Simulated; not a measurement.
# Ti2Co: altered inputs and their outcomes, part 2 of 2

Aim, for Ti2Co: alter the input in ways that users do by mistake, and trace each outcome to its cause.

DFT r2SCAN, scalar-relativistic, plane waves, PAW. The steps go on from the part before.

The input of step 2, to which the differences refer:

```yaml
crystal:
  lattice:
    - [0.0, 3.365, 3.365]
    - [3.365, 0.0, 3.365]
    - [3.365, 3.365, 0.0]
  atoms:
    - { symbol: Ti, position: [0.125, 0.125, 0.125], spin: 0.27 }
    - { symbol: Ti, position: [0.625, 0.125, 0.125], spin: 0.27 }
    - { symbol: Ti, position: [0.125, 0.125, 0.625], spin: 0.27 }
    - { symbol: Ti, position: [0.125, 0.625, 0.125], spin: 0.27 }
    - { symbol: Co, position: [0.5, 0.5, 0.5], spin: 1.55 }
    - { symbol: Co, position: [0.75, 0.75, 0.75], spin: 1.55 }
basis:
  ecutwfc: 500
kpoints:
  mp_grid: { grid: [10, 10, 10] }
hamiltonian:
  xc: r2scan
scf:
  occupations: { method: gaussian, width: 0.1 }
output:
  forces: true
  stress: true
  eigenvalues: true
  populations: true
magnetization:
  spin_polarized: true
```

**4. Trial 2: the input is changed**

input.yaml

```yaml
crystal:
  lattice:
    - [0.0, 3.365, 3.365]
    - [3.365, 0.0, 3.365]
    - [3.365, 3.365, 0.0]
  atoms:
    - { symbol: Ti, position: [0.125, 0.125, 0.125], spin: 0.19 }
    - { symbol: Ti, position: [0.625, 0.125, 0.125], spin: 0.19 }
    - { symbol: Ti, position: [0.125, 0.125, 0.625], spin: 0.19 }
    - { symbol: Ti, position: [0.125, 0.625, 0.125], spin: 0.19 }
    - { symbol: Co, position: [0.5, 0.5, 0.5], spin: 1.58 }
    - { symbol: Co, position: [0.75, 0.75, 0.75], spin: 1.58 }
basis:
  ecutwfc: 500
kpoints:
  mp_grid: { grid: [1, 1, 1] }
hamiltonian:
  xc: r2scan
scf:
  occupations: { method: gaussian, width: 0.1 }
output:
  forces: true
  stress: true
  eigenvalues: true
  populations: true
magnetization:
  spin_polarized: true
```

Launch:

```sh
dft run input.yaml --threads 1 --pin off --max-ram 2560MiB --backend cpu --events-out ev --progress --plain --runs-dir out
```

Output:

```text
Warning: RAYON_NUM_THREADS=1 ignored (pool sized by the plan → 1); use --threads N
Engine: dft, x86_64-unknown-linux-gnu
Pseudopotentials: kind: paw
Pseudopotential: Ti, paw, valence charge 12, recommended cutoff 500 eV (meta_gga), Ti.paw
Pseudopotential: Co, paw, valence charge 17, recommended cutoff 500 eV (meta_gga), Co.paw
Functional definition: r2SCAN
  parameter k0 = 0.174
  parameter k1 = 0.065
  parameter a1 = 4.9479
  exchange = r2scan_x(k0 = k0, k1 = k1, a1 = a1)
  correlation = r2scan_c
Crystal: 6 atoms, lattice volume = 76.205 Å³
Basis set: ecut = 500 eV, 1917 PW (Γ), exchange–correlation on 144×144×144 points (64 copies of the dense FFT grid, shifted against one another)
Bands: 52, of which v1, the nominal top of the filled ones, is band 41 counted from 1 (40 counted from 0)
Symmetry: 48 space group operations
Space group: Fd-3m (ITA 227), of the structure as read, at distance tolerance 4.2e-5 Å
Magnetic group: BNS 227.128 (UNI 1630), of the structure as read, at distance tolerance 4.2e-5 Å
k-points: 1
Non-local potential: Ti, projectors of the file, l = 0: 3, l = 1: 2, l = 2: 3, l = 3: 1
Non-local potential: Co, projectors of the file, l = 0: 3, l = 1: 2, l = 2: 3, l = 3: 1
PAW form: soft (Blöchl's): semilocal exchange-correlation on the pseudo side does not see the compensation charge
PAW frozen core: Ti, regenerated for the run's functional (the file was generated under x = pbe(κ = 0.804, μ = 0.2195149727645171), c = pbe(β = 0.06672455060314922))
PAW frozen core: Co, regenerated for the run's functional (the file was generated under x = pbe(κ = 0.804, μ = 0.2195149727645171), c = pbe(β = 0.06672455060314922))
PAW one-centre angular grid: Ti, 590 points (default); XC on 160 Gauss nodes
PAW one-centre angular grid: Co, 590 points (default); XC on 160 Gauss nodes
Initial density: superposition of atomic densities (chi_scale 0.1, normalization cell)
Starting moments: Σ|m| = 3.92 μB on 6 of 6 sites
Initial wavefunctions: pseudopotential atomic-orbital guess
Functional: x = r2scan, c = r2scan; τ floored in thin density (d = 2e-4 eV/Å³)
SCF iter   1: F=—  HF=-20273.327012 eV  |F-HF|=—  |Δ(HF+E_count)|=         —  Δρ=3.89e-2 (↑2.87e-2 ↓3.89e-2)  dr2=3.35e0  dr2_τ=9.05e-2  dr2_m=1.74e-1  M=4.000 μB ∫|m|=4.271 μB  β_m=1.00  ethr=3.10e-3  ⟨swp⟩=5.0  Hψ=326  notcnv=0
Mixer restart at iter 1: flushing history
preconditioner: auto → Kerker (q_TF=auto, 2.762 Å⁻¹)  [metal: Δε(μ)=0.000 eV  Ē_g=6.240 eV  σ=0.100 eV  W_gap=0.00  n_scr=26 (ndim 8)  ℏωp=24.8 eV  f_vac=0.000  D(μ)=11.28/eV (n_scr^D=168)]
spin=Collinear: Kerker preconditioning applied to the charge; magnetization (m = ρ↑ − ρ↓) channel mixes plain (no charge-response kernel on spin).
SCF iter   2: F=—  HF=-20279.928088 eV  |F-HF|=—  |Δ(HF+E_count)|=    6.60e0  Δρ=2.03e-2 (↑1.93e-2 ↓2.03e-2)  dr2=1.57e0  dr2_τ=1.21e-2  dr2_m=4.73e-2  M=4.000 μB ∫|m|=4.700 μB  β_m=1.00  ethr=3.10e-3  ⟨swp⟩=2.0  Hψ=173  notcnv=0  defer=1  κ⁻¹=1.0e0(r=1)
SCF iter   3: F=—  HF=-20285.655402 eV  |F-HF|=—  |Δ(HF+E_count)|=    5.73e0  Δρ=1.37e-2 (↑1.15e-2 ↓1.37e-2)  dr2=8.57e-1  dr2_τ=4.87e-3  dr2_m=4.69e-3  M=4.011 μB ∫|m|=4.966 μB  β_m=1.00  ethr=1.91e-3  ⟨swp⟩=2.0  Hψ=134  notcnv=0  defer=1  κ⁻¹=9.1e-2(r=2)
SCF iter   4: F=—  HF=-20287.482743 eV  |F-HF|=—  |Δ(HF+E_count)|=    1.83e0  Δρ=1.09e-2 (↑1.09e-2 ↓8.22e-3)  dr2=4.60e-1  dr2_τ=2.25e-3  dr2_m=1.17e-2  M=4.452 μB ∫|m|=5.275 μB  β_m=1.00  ethr=1.05e-3  ⟨swp⟩=2.0  Hψ=158  notcnv=0  defer=8  κ⁻¹=7.4e-2(r=3)
SCF iter   5: F=—  HF=-20286.570592 eV  |F-HF|=—  |Δ(HF+E_count)|=   9.12e-1  Δρ=1.75e-2 (↑1.75e-2 ↓1.03e-2)  dr2=2.61e-1  dr2_τ=4.65e-3  dr2_m=8.29e-2  M=5.741 μB ∫|m|=6.211 μB  β_m=1.00  ethr=5.61e-4  ⟨swp⟩=2.5  Hψ=161  notcnv=0  defer=9  κ⁻¹=7.4e-3(r=4)
SCF iter   6: F=—  HF=-20287.060725 eV  |F-HF|=—  |Δ(HF+E_count)|=         —  Δρ=1.10e-2 (↑1.10e-2 ↓1.08e-2)  dr2=1.87e-1  dr2_τ=2.57e-3  dr2_m=2.47e-2  M=6.000 μB ∫|m|=6.410 μB  β_m=1.00  ethr=3.18e-4  ⟨swp⟩=2.0  Hψ=131  notcnv=0  defer=9
Mixer restart at iter 6: flushing history
SCF iter   7: F=—  HF=-20287.328700 eV  |F-HF|=—  |Δ(HF+E_count)|=   2.68e-1  Δρ=9.67e-3 (↑4.95e-3 ↓9.67e-3)  dr2=8.73e-2  dr2_τ=1.57e-3  dr2_m=9.48e-3  M=6.000 μB ∫|m|=6.421 μB  β_m=1.00  ethr=2.28e-4  ⟨swp⟩=2.5  Hψ=157  notcnv=0  defer=9  κ⁻¹=1.0e0(r=1)
SCF iter   8: F=—  HF=-20287.579678 eV  |F-HF|=—  |Δ(HF+E_count)|=   2.51e-1  Δρ=4.47e-3 (↑3.71e-3 ↓4.47e-3)  dr2=2.66e-2  dr2_τ=3.78e-4  dr2_m=4.56e-4  M=6.000 μB ∫|m|=6.441 μB  β_m=1.00  ethr=1.06e-4  ⟨swp⟩=2.0  Hψ=143  notcnv=0  defer=9  κ⁻¹=2.7e-1(r=2)
[... 25 lines left out ...]
SCF 1 converged in 31 iterations: F = -20287.730035 eV  dr2 = 4.33e-8
Symmetry: 12 space group operations
Initial density: read from a saved state, or passed on in memory by an earlier SCF of this step, an earlier step, the calling program or the single point that the run made first
Starting moments: Σ|m| = 3.92 μB on 6 of 6 sites; this step starts from the density that it was given
[... 2 lines left out ...]
preconditioner: auto → Resta (q_TF=auto, 2.762 Å⁻¹)  ε∞=17.3  [insulator: Δε(μ)=1.371 eV  Ē_g=6.148 eV  σ=0.100 eV  W_gap=0.67  n_scr=26 (ndim 8)  ℏωp=24.8 eV  f_vac=0.000  D(μ)=15.43/eV (n_scr^D=282)  ε∞_Penn≈17.3]
spin=Collinear: Resta preconditioning applied to the charge; magnetization (m = ρ↑ − ρ↓) channel mixes plain (no charge-response kernel on spin).
SCF iter   2: F=—  HF=-20287.932595 eV  |F-HF|=—  |Δ(HF+E_count)|=   2.03e-1  Δρ=4.20e-3 (↑3.85e-3 ↓4.20e-3)  dr2=5.00e-2  dr2_τ=5.02e-4  dr2_m=2.65e-3  M=6.000 μB ∫|m|=6.551 μB  ethr=1.82e-6  ⟨swp⟩=1.5  Hψ=539  notcnv=0
SCF iter   3: F=—  HF=-20287.930530 eV  |F-HF|=—  |Δ(HF+E_count)|=   2.06e-3  Δρ=1.73e-3 (↑1.21e-3 ↓1.73e-3)  dr2=9.03e-3  dr2_τ=7.57e-5  dr2_m=2.36e-4  M=6.000 μB ∫|m|=6.561 μB  ethr=1.22e-6  ⟨swp⟩=1.0  Hψ=351  notcnv=0
SCF iter   4: F=—  HF=-20287.929358 eV  |F-HF|=—  |Δ(HF+E_count)|=   1.17e-3  Δρ=3.36e-4 (↑2.09e-4 ↓3.36e-4)  dr2=1.81e-4  dr2_τ=1.31e-6  dr2_m=9.83e-6  M=6.000 μB ∫|m|=6.564 μB  ethr=1.22e-6  ⟨swp⟩=1.0  Hψ=250  notcnv=0
SCF iter   5: F=—  HF=-20287.929359 eV  |F-HF|=—  |Δ(HF+E_count)|=   6.16e-8  Δρ=3.52e-5 (↑3.52e-5 ↓3.34e-5)  dr2=3.87e-6  dr2_τ=3.47e-8  dr2_m=1.95e-7  M=6.000 μB ∫|m|=6.565 μB  ethr=2.79e-7  ⟨swp⟩=1.0  Hψ=218  notcnv=0
SCF iter   6: F=—  HF=-20287.929359 eV  |F-HF|=—  |Δ(HF+E_count)|=   3.82e-7  Δρ=9.40e-6 (↑7.56e-6 ↓9.40e-6)  dr2=1.94e-7  dr2_τ=1.39e-9  dr2_m=4.32e-9  M=6.000 μB ∫|m|=6.565 μB  ethr=5.58e-9  ⟨swp⟩=1.0  Hψ=237  notcnv=0
SCF iter   7: F=-20287.929359 eV  HF=-20287.929359 eV  |F-HF|=2.01e-9  |Δ(HF+E_count)|=   1.47e-8  Δρ=1.24e-6 (↑1.24e-6 ↓9.63e-7)  dr2=2.37e-9  dr2_τ=4.81e-11  dr2_m=2.59e-10  M=6.000 μB ∫|m|=6.565 μB  ethr=1.22e-10  ⟨swp⟩=1.5  Hψ=217  notcnv=0
SCF iter   8: F=-20287.929359 eV  HF=-20287.929359 eV  |F-HF|=1.49e-9  |Δ(HF+E_count)|=  1.20e-10  Δρ=1.11e-6 (↑1.11e-6 ↓9.30e-7)  dr2=1.81e-9  dr2_τ=4.25e-11  dr2_m=2.33e-10  M=6.000 μB ∫|m|=6.565 μB  ethr=2.89e-12  ⟨swp⟩=1.0  Hψ=316  notcnv=0
SCF 2 converged in 8 iterations: F = -20287.929359 eV  dr2 = 1.81e-9
Initial wavefunctions: those read from a saved state, or passed on in memory by an earlier step or the calling program
iter 1 solved again at ethr=2.20e-12 eV; its pass at ethr=3.10e-3 eV (dr2=1.80e-9 eV) is discarded
SCF iter   1: F=-20287.929359 eV  HF=-20287.929359 eV  |F-HF|=1.50e-9  |Δ(HF+E_count)|=         —  Δρ=1.10e-6 (↑1.10e-6 ↓9.35e-7)  dr2=1.83e-9  dr2_τ=4.25e-11  dr2_m=2.33e-10  M=6.000 μB ∫|m|=6.565 μB  β_m=1.20  ethr=2.20e-12  ⟨swp⟩=2.0  Hψ=399  notcnv=0
preconditioner: auto → Resta (q_TF=auto, 2.762 Å⁻¹)  ε∞=17.7  [insulator: Δε(μ)=0.784 eV  Ē_g=6.061 eV  σ=0.100 eV  W_gap=1.00  n_scr=26 (ndim 8)  ℏωp=24.8 eV  f_vac=0.000  D(μ)=0.00/eV (n_scr^D=0)  ε∞_Penn≈17.7]
spin=Collinear: Resta preconditioning applied to the charge; magnetization (m = ρ↑ − ρ↓) channel mixes plain (no charge-response kernel on spin).
SCF iter   2: F=-20287.929359 eV  HF=-20287.929359 eV  |F-HF|=5.97e-10  |Δ(HF+E_count)|=  3.27e-11  Δρ=9.03e-7 (↑3.51e-7 ↓9.03e-7)  dr2=1.16e-9  dr2_τ=6.83e-12  dr2_m=6.88e-11  M=6.000 μB ∫|m|=6.565 μB  ethr=2.20e-12  ⟨swp⟩=13.5  Hψ=364  notcnv=0
SCF 3 converged in 2 iterations: F = -20287.929359 eV  dr2 = 1.16e-9
SCF converged after 2 iterations
Magnetization: 6.0000 μB (44.0000 up, 38.0000 down)
Absolute magnetization: 6.5637 μB (∫|ρ↑−ρ↓|, with the PAW one-centre terms)
Spin contamination: 0.1197 ħ² per cell (⟨S²⟩ above its minimum at these occupations)
Per-site moments (μB) at R_I (Å): [(0.5715288455450415, 0.981508406460752), (0.5715288455450411, 0.981508406460752), (0.5715288455450415, 0.981508406460752), (0.6458825530642719, 0.981508406460752), (1.64637505528336, 1.1509206245156731), (1.6463750552833605, 1.1509206245156731)]
Free energy (F): -20287.929359 eV
Harris-Foulkes:  -20287.929359 eV  (|F-HF|=5.97e-10)
Internal energy: -20287.929359 eV  (E = F + TS)
E sigma→0 (E₀):  -20287.929359 eV
Entropy (-TS):   -0.000000 eV (-0.000 meV/atom)
Fermi energy:    17.417950 eV
--- Per-component energies (eV) ---
  E_band       = -1005.246740
  E_kinetic    = 2034.133733
  E_local      = -9011.218681  (includes V_loc(G=0)·N_el)
  E_nonlocal   = 972.495030
  E_hartree    = 3856.567079
  E_xc         = -694.928248
  E_vxc        = -1005.656992  (∫ρ·V_xc dr)
  E_paw        = -7298.567905  (= ΣΔE_a)
  E_vpaw       = -1776.583030  (= ΣTr[D̂ρ^β])
  E_aug_tail   = 0.000467  (compensation charges beyond the density's cutoff)
  E_vtau       = 68.446480  (kinetic-family band-sum trace: ∫τ·v_τ [+ j·A + Jᵃ·Aᵃ] dr)
  E_ewald      = -10144.806592
  E_core_change = -1.604241  (= ΣΔE_core)
  E_smearing   = -0.000000  (= −TS)
  E_closure    = -0.000000  (closes the sum)
  Σ components = -20287.929359   (vs F -20287.929359, Δ=0.00e0)
--- Forces (eV/Å), atoms counted from 1 ---
  atom   1  Ti     0.00000000     0.00000000    -0.00000000
  atom   2  Ti     0.00000000    -0.00000000     0.00000000
  atom   3  Ti     0.00000000     0.00000000    -0.00000000
  atom   4  Ti     0.00000000    -0.00000000     0.00000000
  atom   5  Co     0.16462268    -0.16462268     0.16462268
  atom   6  Co    -0.16462268     0.16462268    -0.16462268
  max |Σ_I F_I| component: 2.78e-17 eV/Å
--- Stress (GPa, compression-positive) ---
      -14.518493       1.236865      -1.236865
        1.236865     -14.518493       1.236865
       -1.236865       1.236865     -14.518493
  P = ⅓ Tr σ = -14.5185 GPa (-145.185 kbar)
--- Band table (eV) ---
  k-point 0 ↑: bands = ["-81.8002", "-81.7963", "-44.0089", "-43.9934", "-43.4824", "-43.4824", "-43.4663", "-43.4663", "-40.9477", "-40.2304", "-40.1381", "-40.1381", "-18.1058", "-16.6623", "-16.6271", "-16.6271", "-16.1467", "-16.1467", "-14.9910", "-14.9910", "-14.8991", "-14.7463", "-14.6630", "-14.6630", "10.1727", "13.4194", "13.6135", "13.9989", "13.9989", "14.4743", "14.8891", "14.8891", "14.9854", "15.0665", "15.0665", "15.2461", "15.2461", "15.5182", "15.5182", "16.4323", "16.6892", "16.6892", "16.8076", "16.8076", "21.4515", "21.8159", "21.9387", "21.9387", "21.9464", "21.9464", "21.9946", "22.2426"]
  k-point 0 ↓: bands = ["-79.1497", "-79.1451", "-41.0828", "-41.0828", "-41.0638", "-41.0638", "-41.0476", "-41.0285", "-40.2053", "-39.4748", "-39.4516", "-39.4516", "-17.3320", "-15.8655", "-15.8172", "-15.8172", "-15.3362", "-15.3362", "-14.2744", "-14.2744", "-14.2187", "-14.0174", "-13.9862", "-13.9862", "10.1024", "13.6572", "14.9740", "14.9740", "15.0333", "15.4518", "15.4518", "15.6844", "15.8984", "15.8984", "16.8916", "16.8916", "17.0219", "17.0219", "17.8055", "18.5807", "18.5807", "18.7497", "18.7497", "19.2217", "22.0276", "22.3058", "22.3058", "22.3295", "22.4593", "22.4593", "22.6964", "22.6964"]
--- Löwdin populations: 6 sites ---
  site symbol       q [e]    m [muB]
     0     Ti     12.0743     0.7226
     1     Ti     12.0743     0.7226
     2     Ti     12.0743     0.7226
     3     Ti     12.0075     0.8334
     4     Co     16.3905     1.6346
     5     Co     16.3905     1.6346
  spilling = 0.012055 (of n_electrons = 82.000000)
```

Run time: 22 s. Hardware: 1 thread of AMD EPYC 7R43 (Zen 3), shared host; peak memory 0.59 GiB.

What went wrong: The run finishes without an error. The fault is one k-point for a metal. One point can't sample a Fermi surface. It gives an energy at zero smearing 1.88 eV per atom below the sound run's, a pressure of -14.5 GPa against 24.0, a largest force of 0.29 eV/Å against 0.00, a gap of 0.78 eV where the sound run has none and site moments Ti +0.57 (×3), Ti +0.65, Co +1.65 (×2) μB against Ti +0.17 (×4), Co +1.44 (×2). The cure is a converged mesh.

**5. Trial 3: the input is changed**

input.yaml

```yaml
crystal:
  lattice:
    - [0.0, 3.365, 3.365]
    - [3.365, 0.0, 3.365]
    - [3.365, 3.365, 0.0]
  atoms:
    - { symbol: Ti, position: [0.125, 0.125, 0.125], spin: 0.19 }
    - { symbol: Ti, position: [0.625, 0.125, 0.125], spin: 0.19 }
    - { symbol: Ti, position: [0.125, 0.125, 0.625], spin: 0.19 }
    - { symbol: Ti, position: [0.125, 0.625, 0.125], spin: 0.19 }
    - { symbol: Co, position: [0.5, 0.5, 0.5], spin: 1.58 }
    - { symbol: Co, position: [0.75, 0.75, 0.75], spin: 1.58 }
basis:
  ecutwfc: 500
kpoints:
  mp_grid: { grid: [10, 10, 10] }
hamiltonian:
  xc: r2scan
scf:
  occupations: { method: fixed }
output:
  forces: true
  stress: true
  eigenvalues: true
  populations: true
magnetization:
  spin_polarized: true
```

Launch:

```sh
dft run input.yaml --threads 1 --pin off --max-ram 2560MiB --backend cpu --events-out ev --progress --plain --runs-dir out
```

Output:

```text
Error: inconsistent input (scf.occupations.method, magnetization): a σ = 0 step fill (method: fixed, or a smearing width below the step floor) with no hard lock on the total moment puts the same N_el/2 bands in each spin channel, which gives a total moment of zero, but the starting moments sum to +3.9200 μB; make the starting moments (crystal.atoms[].spin / magnetization.per_species / magnetization.initial_magnetization) sum to zero, or set magnetization.spin_locking.lock_magnetization: hard with an even integer magnetization.initial_magnetization, or use a smearing method with a finite width, such as fermi_dirac
```

Run time: 0.19 s. Hardware: 1 thread of AMD EPYC 7R43 (Zen 3), shared host; peak memory 0.11 GiB.

Cause: The program refused the input before any cycle. The fault is fixed occupations on a metal. Without a lock, fixed occupations put as many bands into one spin channel as into the other, which a net moment or an odd electron count rules out, and in a metal no fixed count holds at every k-point. Remedy: a smearing.

**6. What came out**

The summary covers parts 1 to 2.

```
quantity                                                  value
 trial 1  two atoms' positions swapped: converged, wrong result
 trial 2       one k-point for a metal: converged, wrong result
 trial 3                  fixed occupations on a metal: refused
```

What this shows: Of the 3 altered inputs in this session: 1 refused and 2 finished with a wrong result. Those that finish are the dangerous kind: their numbers look like results, and only the log's warnings or a comparison with a sound run give them away. Other magnetic orders or occupations could lie lower; they were not searched in full.
